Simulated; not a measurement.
# SnPt: response to strain, part 2 of 2

Aim: deform SnPt (zz strain of +2 %) and compute stress, forces and field gradients with LAPW, PAW and all-electron datasets made for the crystal.

DFT PBEsol; a database cell (COD). «Crystal datasets» are all-electron PAW datasets made for this crystal. Earlier steps stand in the parts before.

## (5) All-electron PAW on datasets made for the crystal

Contents of input.yaml:

```yaml
crystal:
  lattice:
    - [4.1014014761, 0.0, 0.0]
    - [-2.0507007381, 3.5519178694, 0.0]
    - [0.0, 0.0, 5.54931]
  atoms:
    - { symbol: Sn, position: [0.3333333333, 0.6666666667, 0.25] }
    - { symbol: Sn, position: [0.6666666667, 0.3333333333, 0.75] }
    - { symbol: Pt, position: [0.0, 0.0, 0.0] }
    - { symbol: Pt, position: [0.0, 0.0, 0.5] }
kpoints:
  mp_grid: { grid: [9, 9, 6] }
scf:
  occupations: { method: fermi_dirac, width: 0.08 }
hamiltonian:
  xc: pbesol
  pseudopotentials: { kind: all_electron, datasets: crystal }
output:
  forces: true
  stress: true
  eigenvalues: true
  efg: { contact_densities: true }
```

Command:

```
> dft run input.yaml --threads 1 --pin off --max-ram 4096MiB --backend cpu --events-out ev --progress --plain --runs-dir out
```

Log:

```text
hamiltonian.pseudopotentials.datasets: crystal makes datasets for this crystal and solves the spheres of its atoms anew in each pass: cutoff 260.0 eV, the density's 1040.0 eV; for an error of 0.50 meV an atom under PBE, 2.0 meV for the cell; an energy difference from a run of another recipe may be off by several times the error for the cell, under r2SCAN by more, where some 0.1 meV an atom stays at smaller errors; Sn in spheres of 1.371 Å, 14 of its electrons in bands, 8 on its site; Pt in spheres of 1.371 Å, 10 of its electrons in bands, 8 on its site; only band paths and densities of states list, in semicore columns, the levels of the semicore shells that are solved separately: 4s of Sn, 4p of Sn, 5s of Pt, 5p of Pt
band count auto-derived: 31 (N_el = 48.0; filled up to band 24; 29 by the electrons, moments and atoms)
Sn, Pt: output.efg is read without spin–orbit coupling, which moves field gradients at and beside such atoms by some per cent and up to a factor of two; PAW files take it under magnetization.noncollinear and magnetization.spin_orbit
Engine: dft
Pseudopotentials: kind: all_electron
Pseudopotential: Sn, paw, valence charge 22, recommended cutoff 260 eV (normal), Koelling and Harmon's equation, gaussian nucleus
Pseudopotential: Pt, paw, valence charge 18, recommended cutoff 260 eV (normal), Koelling and Harmon's equation, gaussian nucleus
Functional definition: PBEsol
  exchange = pbesol_x
  correlation = pbesol_c
Crystal: 4 atoms, lattice volume = 80.841 Å³
Basis set: ecut = 260 eV, 783 PW (Γ), exchange–correlation on 48×48×60 points (8 copies of the dense FFT grid, shifted against one another)
Bands: 31, of which v1, the nominal top of the filled ones, is band 24 counted from 1 (23 counted from 0)
Symmetry: 24 space group operations
Space group: P63/mmc (ITA 194), of the structure as read, at distance tolerance 4.3e-5 Å
k-points: 48 of 486
Non-local potential: Sn, projectors of the file, l = 0: 1, l = 1: 1, l = 2: 2
Non-local potential: Pt, projectors of the file, l = 0: 1, l = 1: 1, l = 2: 2
PAW form: soft (Blöchl's): semilocal exchange-correlation on the pseudo side does not see the compensation charge
PAW one-centre angular grid: Sn, 590 points (default); XC on its mesh's 1863 points in the sphere
PAW one-centre angular grid: Pt, 590 points (default); XC on its mesh's 1815 points in the sphere
Initial density: superposition of atomic densities (neutral atoms: chi_scale 0, normalization atom)
Initial wavefunctions: pseudopotential atomic-orbital guess
Functional: x = pbesol(κ = 0.804, μ = 0.12345679012345678), c = pbesol(β = 0.046)
iter 1 solved again at ethr=9.03e-3 eV; its pass at ethr=1.00e-1 eV (dr2=4.34e0 eV) is discarded
SCF iter   1: F=—  HF=-1337669.528785 eV  |F-HF|=—  |Δ(HF+E_count)|=         —  Δρ=7.45e-2  dr2=4.45e0  ethr=9.03e-3  ⟨swp⟩=2.8  Hψ=7615  notcnv=0
preconditioner: auto → Kerker (q_TF=auto, 2.501 Å⁻¹)  [metal: Δε(μ)=0.066 eV  Ē_g=15.329 eV  σ=0.080 eV  W_gap=0.20  n_scr=22 (ndim 8)  ℏωp=28.6 eV  f_vac=0.000  D(μ)=1.52/eV (n_scr^D=8)]
SCF iter   2: F=—  HF=-1337669.023448 eV  |F-HF|=—  |Δ(HF+E_count)|=   5.05e-1  Δρ=3.82e-2  dr2=1.12e0  ethr=9.03e-3  ⟨swp⟩=2.0  Hψ=2978  notcnv=0
SCF iter   3: F=—  HF=-1337668.657789 eV  |F-HF|=—  |Δ(HF+E_count)|=   3.66e-1  Δρ=1.04e-2  dr2=1.41e-1  ethr=2.32e-3  ⟨swp⟩=3.1  Hψ=3595  notcnv=0
iter 4 solved again at ethr=2.42e-5 eV; its pass at ethr=2.94e-4 eV (dr2=1.16e-2 eV) is discarded
SCF iter   4: F=—  HF=-1337668.695374 eV  |F-HF|=—  |Δ(HF+E_count)|=   3.76e-2  Δρ=2.77e-3  dr2=1.15e-2  ethr=2.42e-5  ⟨swp⟩=2.0  Hψ=6583  notcnv=0
SCF iter   5: F=—  HF=-1337668.692575 eV  |F-HF|=—  |Δ(HF+E_count)|=   2.80e-3  Δρ=1.20e-3  dr2=1.56e-3  ethr=2.40e-5  ⟨swp⟩=2.7  Hψ=2716  notcnv=0
SCF iter   6: F=—  HF=-1337668.692273 eV  |F-HF|=—  |Δ(HF+E_count)|=   3.01e-4  Δρ=5.75e-4  dr2=5.15e-4  ethr=3.25e-6  ⟨swp⟩=2.0  Hψ=3323  notcnv=0  defer=1
SCF iter   7: F=—  HF=-1337668.691973 eV  |F-HF|=—  |Δ(HF+E_count)|=   3.01e-4  Δρ=2.15e-4  dr2=3.56e-5  ethr=1.07e-6  ⟨swp⟩=3.0  Hψ=3587  notcnv=0  defer=1
SCF iter   8: F=—  HF=-1337668.691962 eV  |F-HF|=—  |Δ(HF+E_count)|=   1.07e-5  Δρ=6.57e-5  dr2=3.52e-6  ethr=7.43e-8  ⟨swp⟩=2.1  Hψ=2668  notcnv=0  defer=1
SCF iter   9: F=—  HF=-1337668.691963 eV  |F-HF|=—  |Δ(HF+E_count)|=   6.58e-7  Δρ=1.83e-5  dr2=4.13e-7  ethr=7.33e-9  ⟨swp⟩=3.0  Hψ=2777  notcnv=0  defer=1
SCF iter  10: F=-1337668.691963 eV  HF=-1337668.691963 eV  |F-HF|=7.45e-9  |Δ(HF+E_count)|=   1.33e-7  Δρ=6.79e-6  dr2=4.27e-8  ethr=8.60e-10  ⟨swp⟩=3.0  Hψ=2882  notcnv=0  defer=1
SCF 1 converged in 10 iterations: F = -1337668.691957 eV  dr2 = 4.27e-8
  Residual-converged pass: ⟨swp⟩=3.0  Hψ=3504  notcnv=0  max |occ|·‖R‖ = 6.5e-6 eV (tolerance 6.7e-6 eV)  dr2=4.08e-8  dr2_onsite=1.32e-8  max |Δocc| = 1.9e-9
SCF converged after 10 iterations
Free energy (F): -1337668.691957 eV
Harris-Foulkes:  -1337668.691957 eV  (|F-HF|=7.45e-9)
Internal energy: -1337668.660809 eV  (E = F + TS)
E sigma→0 (E₀):  -1337668.676383 eV
Entropy (-TS):   -0.031149 eV (-7.787 meV/atom)
Past the cutoff: the bands carry plane waves up to 1.75 times it, of which those up to 1.5 times it add -0.000504 eV an atom, each by itself; the spheres take 0.000547 eV an atom off the energy for waves past 1.75 times it
By the cutoff:   a pressure is off by up to 0.010 GPa (1.2 times the spheres' own share and the shells' term, over an atom's volume, and 0.004 GPa: a bound that held against runs at twice the plane waves)
Past the cutoffs: a stress includes 0.0031 GPa for waves and charges beyond them, in addition to the slope of what the spheres take
In the spheres:  the bands' charges fall short by 1.1e-6 e at most (sound up to 1e-3), those of shells solved beside the bands by 5.0e-7 e (sound up to 5e-4)
Fermi energy:    19.898405 eV
--- Per-component energies (eV) ---
  The terms above E_closure are by the made datasets' own strengths, without shells solved beside the bands.
--- Forces (eV/Å), atoms counted from 1 ---
  atom   1  Sn     0.00000000    -0.00000000     0.00000000
  atom   2  Sn    -0.00000000     0.00000000     0.00000000
  atom   3  Pt     0.00000000     0.00000000     0.00000000
  atom   4  Pt     0.00000000     0.00000000     0.00000000
  max |Σ_I F_I| component: 4.63e-18 eV/Å
--- Stress (GPa, compression-positive) ---
        0.002919      -0.000000       0.000000
        0.000000       0.002919       0.000000
        0.000000       0.000000      -4.785910
  P = ⅓ Tr σ = -1.5934 GPa (-15.934 kbar)
  It holds what live shells' own plane waves past their cutoff add
--- PAW observables at the nuclei: V_zz in 10²¹ V/m², potentials from the cell's mean, atoms counted from 1 ---
  atom   1  Sn V_zz =    +5.837658   η = 0.0000   by run symmetry: allowed
            electrostatic potential = -8178.686200 V   contact ρ = 1234464.921699 e/Å³
  atom   2  Sn V_zz =    +5.837658   η = 0.0000   by run symmetry: allowed
            electrostatic potential = -8178.686200 V   contact ρ = 1234464.921699 e/Å³
  atom   3  Pt V_zz =   -11.986134   η = -0.0000   by run symmetry: allowed
            electrostatic potential = -16117.289452 V   contact ρ = 12062254.965650 e/Å³
  atom   4  Pt V_zz =   -11.986134   η = 0.0000   by run symmetry: allowed
            electrostatic potential = -16117.289452 V   contact ρ = 12062254.965650 e/Å³
--- Band table (eV; the first three rows and the last of 48) ---
  k-point 0: bands = ["-1.5449", "-1.5449", "-1.5004", "-1.5004", "-1.4860", "-1.4826", "-1.4826", "-1.4733", "-1.4553", "-1.4553", "8.6194", "13.3577", "13.7451", "14.4138", "14.6897", "14.6897", "15.8729", "15.8729", "16.7047", "16.7047", "17.9007", "17.9007", "20.8831", "21.7817", "21.7817", "23.8198", "24.6076", "25.2717"]
  k-point 1: bands = ["-1.5402", "-1.5402", "-1.5009", "-1.5009", "-1.4849", "-1.4825", "-1.4825", "-1.4739", "-1.4597", "-1.4597", "8.7766", "12.1811", "14.5986", "14.8037", "14.8037", "14.9189", "15.9590", "15.9590", "16.5568", "16.5568", "17.6334", "17.6334", "20.4860", "22.1712", "22.1712", "23.7015", "24.1983", "25.1556"]
  k-point 2: bands = ["-1.5279", "-1.5279", "-1.5039", "-1.5039", "-1.4822", "-1.4819", "-1.4819", "-1.4758", "-1.4700", "-1.4700", "9.2393", "10.9789", "15.1064", "15.1310", "15.1310", "15.8241", "16.1513", "16.1513", "16.2084", "16.2084", "17.1012", "17.1012", "20.1021", "22.2072", "23.0505", "23.0505", "24.7543", "24.7543"]
  k-point 47: bands = ["-1.5180", "-1.5180", "-1.5061", "-1.5061", "-1.4784", "-1.4784", "-1.4766", "-1.4766", "-1.4468", "-1.4468", "11.9017", "11.9017", "14.7736", "14.7736", "14.9064", "14.9064", "15.8973", "15.8973", "16.6236", "16.6236", "16.7224", "16.7224", "18.4931", "18.4931", "18.8751", "18.8751", "26.0320", "26.0320"]
```

Run time: 29 s. Hardware: 1 thread of Arm Neoverse V1, shared host; peak memory 0.9 GiB.

Read from it: pressure -1.59 GPa; no gap; Vzz Sn1 5.84 (η = 0.00), Pt3 -11.99 (η = 0.00) (10²¹ V/m²).

## (6) Stress and forces compared

Stress (GPa, compression positive):

| method | xx | yy | zz | yz | xz | xy |
| --- | --- | --- | --- | --- | --- | --- |
| LAPW | 0.00 | 0.00 | -4.79 | 0.00 | 0.00 | 0.00 |
| PAW | 0.02 | 0.02 | -4.77 | 0.00 | 0.00 | 0.00 |
| crystal datasets | 0.00 | 0.00 | -4.79 | 0.00 | 0.00 | 0.00 |

| method | pressure (GPa) | Vzz Sn1 (10²¹ V/m²) | Vzz Pt3 (10²¹ V/m²) | SCF cycles, by the record's count |
| --- | --- | --- | --- | --- |
| LAPW | -1.59 | – | – | 7 |
| PAW | -1.58 | 5.73 | -11.73 | 6 |
| crystal datasets | -1.59 | 5.84 | -11.99 | 10 |

## (7) Results

What follows sums up all 2 parts.

| quantity | value |
| --- | --- |
| pressure | LAPW -1.59, PAW -1.58, crystal datasets -1.59 GPa |
| largest shear or deviatoric stress (LAPW) | 3.19 GPa |

In words: The largest part of the stress beyond the pressure is 3.19 GPa in size, in the zz component; the atoms are carried along and not relaxed. No run of the undeformed cell stands beside it, so pressure and stress hold what the given cell had before the change, as far as its symmetry allows. PAW: stress within 0.02 GPa of LAPW. Crystal datasets: stress within 0.01 GPa of LAPW. Spin-orbit coupling is left out, though the cell holds Pt; in elements this heavy it can shift bands and gaps by tenths of an eV.
